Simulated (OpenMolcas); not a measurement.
# Au⁶⁺ among point charges: CASSCF and CASPT2 levels and susceptibility, part 2 of 2

Aim: the splitting of the states of Au⁶⁺ in the field of 4 point charges, its lowest levels with spin-orbit coupling and its magnetic susceptibility.

OpenMolcas 26.06; ANO-RCC-VDZP, DKH2, active space 5 electrons in 5 orbitals (5d), orbitals: per spin and parity. Surroundings: 4 point charges of -2 e arranged as a tetrahedron (Td), 1.61 Å from the ion. Earlier steps stand in the parts before.

## Step 7: CASPT2: IPEA 0.25, imaginary shift 0.1 (closed shells correlated: 4f 5s 5p)

The input, a.inp:

```
>>> COPY JOB001 $Project.JobIph
&CASPT2
Multistate=1 1
Frozen=23
IPEA=0.25
Imaginary=0.1
MaxIter=60
WThr=0.0 0.3 0.05
PrWF=0.5
NoMix
>>> COPY JOB002 $Project.JobIph
&CASPT2
Multistate=24 1 2 3 4 5 6 7 8 9 10 11 12 13 14 15 16 17 18 19 20 21 22
23 24
NoMult
Frozen=23
IPEA=0.25
Imaginary=0.1
MaxIter=60
WThr=0.0 0.3 0.05
PrWF=0.5
NoMix
>>> COPY JOB003 $Project.JobIph
&CASPT2
Multistate=75 1 2 3 4 5 6 7 8 9 10 11 12 13 14 15 16 17 18 19 20 21 22
23 24 25 26 27 28 29 30 31 32 33 34 35 36 37 38 39 40 41 42 43 44 45 46
47 48 49 50 51 52 53 54 55 56 57 58 59 60 61 62 63 64 65 66 67 68 69 70
71 72 73 74 75
NoMult
Frozen=23
IPEA=0.25
Imaginary=0.1
MaxIter=60
WThr=0.0 0.3 0.05
PrWF=0.5
NoMix
```

The program printed:

```text
Orbital specifications:
      -----------------------

      Symmetry species                           1
                                                 a
      Frozen orbitals                           23
      Inactive orbitals                         11
      Active orbitals                            5
      Secondary orbitals                        20
      Deleted orbitals                           0
      Number of basis functions                 59
Type of calculation                        SS-CASPT2
      Fock operator                              state-specific
      IPEA shift                                 0.25
      Real shift                                 0.00
      Imaginary shift                            0.10
      The input orbitals will be transformed to quasi-canonical
Reference energy:      -19000.7465269170
      E2 (Non-variational):      -0.1840321133
      Shift correction:          -0.0000571518
      E2 (Variational):          -0.1840892651
      Total energy:          -19000.9306161820
      Residual norm:              0.0000000249
      Reference weight:           0.96988
      Contributions to the CASPT2 correlation energy
      Active & Virtual Only:         -0.0320674289
      One Inactive Excited:          -0.0889470002
      Two Inactive Excited:          -0.0630176842
::    CASPT2 Root  1     Total energy: -19000.93061618
Orbital specifications:
      -----------------------

      Symmetry species                           1
                                                 a
      Frozen orbitals                           23
      Inactive orbitals                         11
      Active orbitals                            5
      Secondary orbitals                        20
      Deleted orbitals                           0
      Number of basis functions                 59
Type of calculation                        SS-CASPT2
      Fock operator                              state-specific
      IPEA shift                                 0.25
      Real shift                                 0.00
      Imaginary shift                            0.10
      The input orbitals will be transformed to quasi-canonical
Reference energy:      -19000.6166616525
      E2 (Non-variational):      -0.1917324412
      Shift correction:          -0.0000641406
      E2 (Variational):          -0.1917965819
      Total energy:          -19000.8084582343
      Residual norm:              0.0000004268
      Reference weight:           0.96823
      Contributions to the CASPT2 correlation energy
      Active & Virtual Only:         -0.0359473426
      One Inactive Excited:          -0.0893819684
      Two Inactive Excited:          -0.0664031302
Reference energy:      -19000.6166616525
      E2 (Non-variational):      -0.1921917912
      Shift correction:          -0.0000655234
      E2 (Variational):          -0.1922573147
      Total energy:          -19000.8089189671
      Residual norm:              0.0000004201
      Reference weight:           0.96800
      Contributions to the CASPT2 correlation energy
      Active & Virtual Only:         -0.0361625145
      One Inactive Excited:          -0.0895549402
      Two Inactive Excited:          -0.0664743366
::    CASPT2 Root  1     Total energy: -19000.80845823
::    CASPT2 Root  2     Total energy: -19000.80891897
::    CASPT2 Root  3     Total energy: -19000.80857099
::    CASPT2 Root  4     Total energy: -19000.79678301
::    CASPT2 Root  5     Total energy: -19000.79676475
::    CASPT2 Root  6     Total energy: -19000.79667835
::    CASPT2 Root  7     Total energy: -19000.79250671
::    CASPT2 Root  8     Total energy: -19000.79244194
::    CASPT2 Root  9     Total energy: -19000.79244540
::    CASPT2 Root 10     Total energy: -19000.77147622
::    CASPT2 Root 11     Total energy: -19000.77155415
::    CASPT2 Root 12     Total energy: -19000.77154474
::    CASPT2 Root 13     Total energy: -19000.76613890
::    CASPT2 Root 14     Total energy: -19000.76608336
::    CASPT2 Root 15     Total energy: -19000.75733435
::    CASPT2 Root 16     Total energy: -19000.75704913
::    CASPT2 Root 17     Total energy: -19000.75740480
::    CASPT2 Root 18     Total energy: -19000.70753538
::    CASPT2 Root 19     Total energy: -19000.70333741
::    CASPT2 Root 20     Total energy: -19000.70360295
::    CASPT2 Root 21     Total energy: -19000.70360651
::    CASPT2 Root 22     Total energy: -19000.69542486
::    CASPT2 Root 23     Total energy: -19000.69542524
::    CASPT2 Root 24     Total energy: -19000.69550346
Orbital specifications:
      -----------------------

      Symmetry species                           1
                                                 a
      Frozen orbitals                           23
      Inactive orbitals                         11
      Active orbitals                            5
      Secondary orbitals                        20
      Deleted orbitals                           0
      Number of basis functions                 59
Type of calculation                        SS-CASPT2
      Fock operator                              state-specific
      IPEA shift                                 0.25
      Real shift                                 0.00
      Imaginary shift                            0.10
      The input orbitals will be transformed to quasi-canonical
Reference energy:      -19000.5629406836
      E2 (Non-variational):      -0.1913315995
      Shift correction:          -0.0000600025
      E2 (Variational):          -0.1913916020
      Total energy:          -19000.7543322856
      Residual norm:              0.0000001943
      Reference weight:           0.96888
      Contributions to the CASPT2 correlation energy
      Active & Virtual Only:         -0.0349009400
      One Inactive Excited:          -0.0913142003
      Two Inactive Excited:          -0.0651164592
Reference energy:      -19000.5629406836
      E2 (Non-variational):      -0.1912706029
      Shift correction:          -0.0000598854
      E2 (Variational):          -0.1913304884
      Total energy:          -19000.7542711719
      Residual norm:              0.0000001914
      Reference weight:           0.96891
      Contributions to the CASPT2 correlation energy
      Active & Virtual Only:         -0.0348789055
      One Inactive Excited:          -0.0912891487
      Two Inactive Excited:          -0.0651025487
::    CASPT2 Root  1     Total energy: -19000.75433229
::    CASPT2 Root  2     Total energy: -19000.75427117
::    CASPT2 Root  3     Total energy: -19000.75421687
::    CASPT2 Root  4     Total energy: -19000.74330250
::    CASPT2 Root  5     Total energy: -19000.74126867
::    CASPT2 Root  6     Total energy: -19000.74085702
::    CASPT2 Root  7     Total energy: -19000.74126898
::    CASPT2 Root  8     Total energy: -19000.73711099
::    CASPT2 Root  9     Total energy: -19000.73713332
::    CASPT2 Root 10     Total energy: -19000.73717614
::    CASPT2 Root 11     Total energy: -19000.73297347
::    CASPT2 Root 12     Total energy: -19000.73296825
::    CASPT2 Root 13     Total energy: -19000.72893786
::    CASPT2 Root 14     Total energy: -19000.72237535
::    CASPT2 Root 15     Total energy: -19000.72219687
::    CASPT2 Root 16     Total energy: -19000.72226968
::    CASPT2 Root 17     Total energy: -19000.71798550
::    CASPT2 Root 18     Total energy: -19000.71790304
::    CASPT2 Root 19     Total energy: -19000.71030090
::    CASPT2 Root 20     Total energy: -19000.71029157
::    CASPT2 Root 21     Total energy: -19000.71020171
::    CASPT2 Root 22     Total energy: -19000.70152181
::    CASPT2 Root 23     Total energy: -19000.70153201
::    CASPT2 Root 24     Total energy: -19000.70105007
::    CASPT2 Root 25     Total energy: -19000.69483618
::    CASPT2 Root 26     Total energy: -19000.69122698
::    CASPT2 Root 27     Total energy: -19000.69106228
::    CASPT2 Root 28     Total energy: -19000.69116258
::    CASPT2 Root 29     Total energy: -19000.69116449
::    CASPT2 Root 30     Total energy: -19000.69109903
```

This run took 23 s in all on 1 thread of Arm Neoverse V1, shared host.

SS-CASPT2: lowest energy less the reference's lowest, -0.1841 hartree; reference weights 0.962 to 0.970.

States without spin-orbit coupling:

```csv
state,degeneracy,E (cm-1),free-ion L (%)
6A1,1,0,S (100)
4T1,3,26769,G (73)
4T2,3,29382,G (95)
4A1,1,30312,G (100)
4E,2,30325,G (100)
4T2,3,34916,D (91)
4E,2,36105,D (100)
4T1,3,38047,P (74)
2T2,3,38703,I (57)
2A2,1,41111,I (77)
2T1,3,41587,I (82)
2T2,3,42463,I (82)
2E,2,43378,I (90)
2A1,1,44263,I (100)
2T2,3,45724,D (44)
2E,2,46676,D (70)
2T1,3,48362,F (60)
4A2,1,48961,F (100)
4T1,3,49843,F (98)
2T2,3,50314,G (42)
4T2,3,51613,F (90)
2A2,1,51748,F (78)
2T1,3,52557,H (73)
2E,2,52561,G (68)
```

With spin-orbit coupling:

```tsv
E (cm-1)	Degeneracy	Label	2S+1	g
0	4	Γ8	6	
170	2	Γ7	6	3.15 3.15 3.15
18290	4	Γ8	4	
21820	2	Γ7	4	1.68 1.68 1.68
27350	2	Γ6	4	0.83 0.83 0.83
27480	4	Γ8	4	
28490	2	Γ7	4	0.49 0.49 0.49
29080	4	Γ8	4	
30210	2	Γ6	4	2.54 2.54 2.54
30350	2	Γ7	4	0.87 0.87 0.87
30520	4	Γ8	4	
31230	2	Γ6	4	0.63 0.63 0.63
31320	4	Γ8	4	
32520	2	Γ7	4	2.14 2.14 2.14
32750	4	Γ8	4	
33300	4	Γ8	4	
34350	4	Γ8	4	
36390	2	Γ6	4	1.63 1.63 1.63
37380	2	Γ7	4	3.19 3.19 3.19
40150	4	Γ8	4	
42040	2	Γ6	4	2.76 2.76 2.76
42850	4	Γ8	4	
42950	2	Γ7	4	1.87 1.87 1.87
44060	4	Γ8	2
```

Powder χT (cm³ K/mol): 2.40 at 2 K, 2.43 at 5 K, 2.49 at 10 K, 2.62 at 20 K, 2.97 at 50 K, 3.38 at 100 K, 3.58 at 150 K, 3.68 at 200 K, 3.74 at 250 K, 3.77 at 300 K.

A ligand-field fit to the states below 45000 cm-1 gives 10Dq = -5439 cm-1, B = 873 cm-1 and C = 4297 cm-1 (C/B = 4.92), with a deviation of 280 cm-1.

## Step 8: The methods side by side

A. CASSCF
B. SS-CASPT2, IPEA 0.25, imaginary shift 0.1 (closed shells correlated: 4f 5s 5p)

```
method  ground state  first gap with spin-orbit (cm-1)  χT at 300 K
     A           6A1                             126.9         3.88
     B           6A1                             169.2         3.77
```

## Step 9: Summary of results

The summary covers parts 1 to 2.

| quantity | value |
| --- | --- |
| method | SS-CASPT2, IPEA 0.25, imaginary shift 0.1 (closed shells correlated: 4f 5s 5p) |
| spin-free ground state | 6A1, 1-fold in its orbital part |
| lowest level | 4-fold Γ8 |
| next level | 169.2 cm⁻¹ |
| χT at 300 K | 3.77 cm³ K/mol |
| effective moment at 300 K | 5.49 μB |

Cost by method:

```csv
method,time of its own steps,time with the reference
A. CASSCF,34 s,34 s
"B. SS-CASPT2, IPEA 0.25, imaginary shift 0.1, +4f 5s 5p",23 s,57 s
```

Times are of one thread on a shared host.

What this shows: The spin-free ground state (6A1) comes to 100 % from free-ion S terms and keeps the highest spin of the shell. χT at 300 K is 3.77, against 4.39 cm³ K/mol for the spin alone, so spin-orbit coupling lowers it. An active space of the d shell alone favours high spin; real ions in strong fields can be low spin. A ligand-field fit to the states below 45000 cm-1 gives 10Dq = -5439 cm-1, B = 873 cm-1 and C = 4297 cm-1 (C/B = 4.92), with a deviation of 280 cm-1. CASPT2 does not keep the components of a term degenerate, and the means are used. The field of point charges can differ much from that of real complexes. This is an electrostatic model: the charges have no orbitals.
